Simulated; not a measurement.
# CH5NOSi: a spread of methods and bases, part 2 of 2

Gaussian basis; the settings change from run to run.

**7. MP2/aug-cc-pVTZ**

Set apart from the defaults: finite nuclei, relativity set to scalar.

Input file in.yaml:

```yaml
crystal:
  periodic: [false, false, false]
  atoms:
    - {symbol: O, position_ang: [-1.105379, 2.148010, 0.303039]}
    - {symbol: C, position_ang: [-0.408628, 1.018712, 0.452541]}
    - {symbol: N, position_ang: [-0.258706, 0.174446, -0.463546]}
    - {symbol: Si, position_ang: [0.632496, -1.297917, -0.315172]}
    - {symbol: H, position_ang: [-1.436138, 2.151433, -0.607680]}
    - {symbol: H, position_ang: [-0.009095, 0.962445, 1.471645]}
    - {symbol: H, position_ang: [1.218822, -1.462490, 1.049311]}
    - {symbol: H, position_ang: [-0.274120, -2.440366, -0.591783]}
    - {symbol: H, position_ang: [1.729348, -1.300574, -1.315454]}
basis:
  gaussian: {orbitals: aug-cc-pVTZ, nuclear_model: gaussian}
hamiltonian: {xc: {name: HF}, pseudopotentials: {relativity: scalar}}
correlation: {method: mp2}
output: {forces: true}
```

Launch:

```
$ dft run in.yaml --threads 2 --pin off --events-out ev --progress --plain --max-ram 4352MiB
```

Standard output, shortened:

```text
Functional definition: HF
  name "HF"
  cite "Fock, Z. Phys. 61, 126 (1930) doi:10.1007/BF01340294"
  parent pbe
[...]
1727 factors; integrals over basis functions are off by at most 1.3e-3 eV
[...]
mean field -12510.43296943 eV, -459.7499317506 hartree, gradient 9.6e-6 eV, S^2 0.000000; 0 other end points of the search recorded, 0 dependent functions left out
8 core orbitals not correlated: weight in the atoms' cores, before any rotation towards them, 1.000 or more for the frozen orbitals, at most 0.000 for the correlated occupied ones
reference -12510.43296943 eV, -459.7499317506 hartree; 12, 12 occupied and 283, 283 virtual orbitals, 1727 factors
second order -20.10477727 eV of doubles, -0.00000000 eV of singles
[...]
Total energy: -12530.53774671 eV, -460.4887686879 hartree
Relativity: scalar
Atom 0 at    -1.105379     2.148010     0.303039 Å, force    -0.234219     0.478686     0.105362 eV/Å
Atom 1 at    -0.408628     1.018712     0.452541 Å, force     0.216464    -0.022893     0.568573 eV/Å
Atom 2 at    -0.258706     0.174446    -0.463546 Å, force    -0.125067    -0.118707    -0.534653 eV/Å
Atom 3 at     0.632496    -1.297917    -0.315172 Å, force     0.297125    -0.500817     0.034178 eV/Å
Atom 4 at    -1.436138     2.151433    -0.607680 Å, force    -0.004358    -0.044571    -0.083229 eV/Å
Atom 5 at    -0.009095     0.962445     1.471645 Å, force    -0.050302     0.020896    -0.108739 eV/Å
Atom 6 at     1.218822    -1.462490     1.049311 Å, force    -0.064714     0.036482    -0.122507 eV/Å
Atom 7 at    -0.274120    -2.440366    -0.591783 Å, force     0.081505     0.131834     0.034563 eV/Å
Atom 8 at     1.729348    -1.300574    -1.315454 Å, force    -0.116433     0.019090     0.106452 eV/Å
Dipole moment:    -0.009938     0.059888     0.067099 e Å
```

Wall time 27 s (2 threads of Arm Neoverse V1, shared host); peak memory 1.1 GiB.

Largest force 0.609 eV/Å, dipole 0.43 D.

**8. BLYP/pcseg-2**

This run has charge +1, multiplicity 2, density fitting with def2-universal-jkfit, a point charge of 1.00 e beside it, D4 dispersion, the search for lower states set to light.

in.yaml, as its differences from that of step 7:

```diff
@@ -13,5 +13,7 @@
 basis:
-  gaussian: {orbitals: aug-cc-pVTZ, nuclear_model: gaussian}
-hamiltonian: {xc: {name: HF}, pseudopotentials: {relativity: scalar}}
-correlation: {method: mp2}
+  gaussian: {orbitals: pcseg-2, fitting: {mean_field: def2-universal-jkfit}, point_charges: [{charge: 1.00, position_ang: [6.327, -0.990, 0.941]}]}
+total_charge: 1
+magnetization: {spin_polarized: true, initial_magnetization: 1}
+hamiltonian: {xc: {name: BLYP}, dispersion: d4}
+scf: {lower_state_search: light}
 output: {forces: true}
```

Launched as before.

Standard output, shortened:

```text
Functional definition: BLYP
  name "BLYP"
  cite "Becke, Phys. Rev. A 38, 3098 (1988) doi:10.1103/PhysRevA.38.3098"
  cite "Lee, Yang & Parr, Phys. Rev. B 37, 785 (1988) doi:10.1103/PhysRevB.37.785"
[...]
447 factors; integrals over basis functions are off by at most 1.2e0 eV
[...]
mean field -12522.62805003 eV, -460.1980926964 hartree, gradient 6.5e-6 eV, S^2 0.754511; 5 other end points of the search recorded, 0 dependent functions left out
[...]
reference -12522.62841521 eV, -460.1981061167 hartree; 20, 19 occupied and 174, 175 virtual orbitals, 447 factors
Total energy: -12522.91526885 eV, -460.2086477935 hartree
Atom 0 at    -1.105379     2.148010     0.303039 Å, force     0.363654    -0.714973     0.451772 eV/Å
Atom 1 at    -0.408628     1.018712     0.452541 Å, force    -1.512073     2.973493     0.677360 eV/Å
Atom 2 at    -0.258706     0.174446    -0.463546 Å, force     1.059812    -0.717228     0.711252 eV/Å
Atom 3 at     0.632496    -1.297917    -0.315172 Å, force     0.566437    -2.368920    -1.839645 eV/Å
Atom 4 at    -1.436138     2.151433    -0.607680 Å, force    -0.600886     0.543224    -0.673977 eV/Å
Atom 5 at    -0.009095     0.962445     1.471645 Å, force     0.296868    -0.287361    -0.003741 eV/Å
Atom 6 at     1.218822    -1.462490     1.049311 Å, force    -0.299952     0.426124     0.392978 eV/Å
Atom 7 at    -0.274120    -2.440366    -0.591783 Å, force    -0.108292    -0.027076     0.140190 eV/Å
Atom 8 at     1.729348    -1.300574    -1.315454 Å, force    -0.074380     0.201656     0.108472 eV/Å
Dipole moment:    -0.155149     0.025042     0.064457 e Å
```

Wall time 11 s (2 threads of Arm Neoverse V1, shared host); peak memory 0.3 GiB.

Largest force 3.404 eV/Å, ⟨S²⟩ 0.755.

**9. CCSD/def2-SVP**

Set apart from the defaults: charge -1, multiplicity 2, restricted open-shell orbitals, coordinates scaled by 1.12, a grid of angular degree 11.

Input file in.yaml:

```yaml
crystal:
  periodic: [false, false, false]
  atoms:
    - {symbol: O, position_ang: [-1.238025, 2.405771, 0.339404]}
    - {symbol: C, position_ang: [-0.457663, 1.140957, 0.506845]}
    - {symbol: N, position_ang: [-0.289751, 0.195379, -0.519172]}
    - {symbol: Si, position_ang: [0.708395, -1.453668, -0.352993]}
    - {symbol: H, position_ang: [-1.608475, 2.409605, -0.680602]}
    - {symbol: H, position_ang: [-0.010186, 1.077938, 1.648242]}
    - {symbol: H, position_ang: [1.365081, -1.637989, 1.175229]}
    - {symbol: H, position_ang: [-0.307015, -2.733210, -0.662798]}
    - {symbol: H, position_ang: [1.936870, -1.456643, -1.473309]}
basis:
  gaussian: {orbitals: def2-SVP, final_grid: {core_spheres: 5, valence_spheres: 4, degree: 11}}
total_charge: -1
magnetization: {spin_polarized: false, initial_magnetization: 1}
hamiltonian: {xc: {name: HF}}
correlation: {method: ccsd}
```

Launched as before.

Standard output, shortened:

```text
Functional definition: HF
  name "HF"
  cite "Fock, Z. Phys. 61, 126 (1930) doi:10.1007/BF01340294"
  parent pbe
[...]
849 factors; integrals over basis functions are off by at most 1.4e-3 eV
[...]
mean field -12479.78153142 eV, -458.6235121798 hartree, gradient 2.6e-6 eV, S^2 0.750000; 10 other end points of the search recorded, 0 dependent functions left out
[...]
determinant -12479.78153142 eV, -458.6235121798 hartree, with singles and doubles -12497.37763185 eV, -459.2701569436 hartree
determinant -12478.06247516 eV, -458.5603380277 hartree, with singles and doubles -12496.07188110 eV, -459.2221714886 hartree
determinant -12477.66168519 eV, -458.5456092677 hartree, with singles and doubles -12495.78886356 eV, -459.2117707858 hartree
determinant -12477.53392598 eV, -458.5409142035 hartree, with singles and doubles -12495.94791585 eV, -459.2176158498 hartree
8 core orbitals not correlated: weight in the atoms' cores, before any rotation towards them, 1.000 or more for the frozen orbitals, at most 0.000 for the correlated occupied ones
reference -12479.78153142 eV, -458.6235121798 hartree; 13, 12 occupied and 64, 65 virtual orbitals, 849 factors
second order -16.39122677 eV of doubles, -0.08833487 eV of singles
cycle   1  -17.59685559 eV  change   -7.6e-4 eV  update   4.4e-3
[...]
cycle   9  -17.59968103 eV  change    2.2e-5 eV  update   7.0e-6
Total energy: -12497.38121245 eV, -459.2702885283 hartree
```

Wall time 40 s (2 threads of Arm Neoverse V1, shared host); peak memory 0.57 GiB.

T1 0.025.

**10. BHLYP/aug-cc-pVTZ**

Input file in.yaml:

```yaml
crystal:
  periodic: [false, false, false]
  atoms:
    - {symbol: O, position_ang: [-1.105379, 2.148010, 0.303039]}
    - {symbol: C, position_ang: [-0.408628, 1.018712, 0.452541]}
    - {symbol: N, position_ang: [-0.258706, 0.174446, -0.463546]}
    - {symbol: Si, position_ang: [0.632496, -1.297917, -0.315172]}
    - {symbol: H, position_ang: [-1.436138, 2.151433, -0.607680]}
    - {symbol: H, position_ang: [-0.009095, 0.962445, 1.471645]}
    - {symbol: H, position_ang: [1.218822, -1.462490, 1.049311]}
    - {symbol: H, position_ang: [-0.274120, -2.440366, -0.591783]}
    - {symbol: H, position_ang: [1.729348, -1.300574, -1.315454]}
basis:
  gaussian: {orbitals: aug-cc-pVTZ}
hamiltonian: {xc: {name: BHLYP}}
```

The command is unchanged.

Standard output:

```text
Functional definition: BHLYP
  name "BHLYP"
  cite "Becke, J. Chem. Phys. 98, 1372 (1993) doi:10.1063/1.464304"
  cite "Becke, Phys. Rev. A 38, 3098 (1988) doi:10.1103/PhysRevA.38.3098"
  cite "Lee, Yang & Parr, Phys. Rev. B 37, 785 (1988) doi:10.1103/PhysRevB.37.785"
  parameter a = 0.5
  exchange = (1 - a)*b88_x + a*exact_x
  correlation = lyp_c
1390 factors; their error is unknown
mean field evaluation 1: about -12527.3560 eV, gradient 5.5e1 eV
mean field evaluation 2: about -12525.6346 eV, gradient 6.0e1 eV
mean field evaluation 4: about -12532.7306 eV, gradient 4.1e0 eV
mean field evaluation 8: about -12532.7582 eV, gradient 6.5e-2 eV
mean field evaluation 16: about -12532.8531 eV, gradient 1.5e-5 eV
mean field -12532.85311791 eV, -460.5738570101 hartree, gradient 1.4e-5 eV, S^2 0.000000; 0 other end points of the search recorded, 0 dependent functions left out
reference -12532.85332190 eV, -460.5738645068 hartree; 20, 20 occupied and 283, 283 virtual orbitals, 1390 factors
Total energy: -12532.85332190 eV, -460.5738645068 hartree
```

Run time: 7 s. Hardware: 2 threads of Arm Neoverse V1, shared host; peak memory 0.63 GiB.

**11. The runs in one table**

```csv
level,charge,multiplicity,geometry,functions,energy (eV),time
BHLYP/cc-pVDZ,0,1,relaxed,85,-12530.661,6.5 s
HSE06/cc-pVTZ,0,1,scaled,194,-12525.840,4.3 s
revPBE0/def2-SVP,0,1,relaxed,85,-12523.480,1.6 s
B3LYP5/6-31++G**,0,1,relaxed,110,-12529.621,2.1 s
B2PLYP/6-31G,0,1,relaxed,50,-12519.504,2.5 s
MP2/aug-cc-pVTZ,0,1,relaxed,303,-12530.538,27 s
BLYP/pcseg-2,1,2,"relaxed, point charge",194,-12522.915,11 s
CCSD/def2-SVP,-1,2,scaled,85,-12497.381,40 s
BHLYP/aug-cc-pVTZ,0,1,relaxed,303,-12532.853,7 s
```

**12. What came out**

This closing draws on all 2 parts.

```
                                         quantity                    value
                                             runs                        9
                                         quickest  revPBE0/def2-SVP, 1.6 s
                                          slowest      CCSD/def2-SVP, 40 s
spread of total energies, same state and geometry                  13.3 eV
                  dipole, same state and geometry           0.43 to 0.62 D
```

**Reading.** Run time spans a factor of 25, from revPBE0/def2-SVP to CCSD/def2-SVP. The jobs differ in tasks and options as well as level. Total energies at one charge and spin differ by 13 eV between levels, so only differences within one level mean anything. Some of these runs are scalar-relativistic and others not, which shifts the totals of all-electron atoms past neon by eV; core potentials, where a basis has them, take the core out of the total altogether. At the PBE0-D4/def2-TZVP geometry and in the same state, runs without warnings or point charges leave forces up to 1.90 eV/Å (B2PLYP/6-31G). At that geometry and state the dipole changes by 42 % between the lowest and highest value.
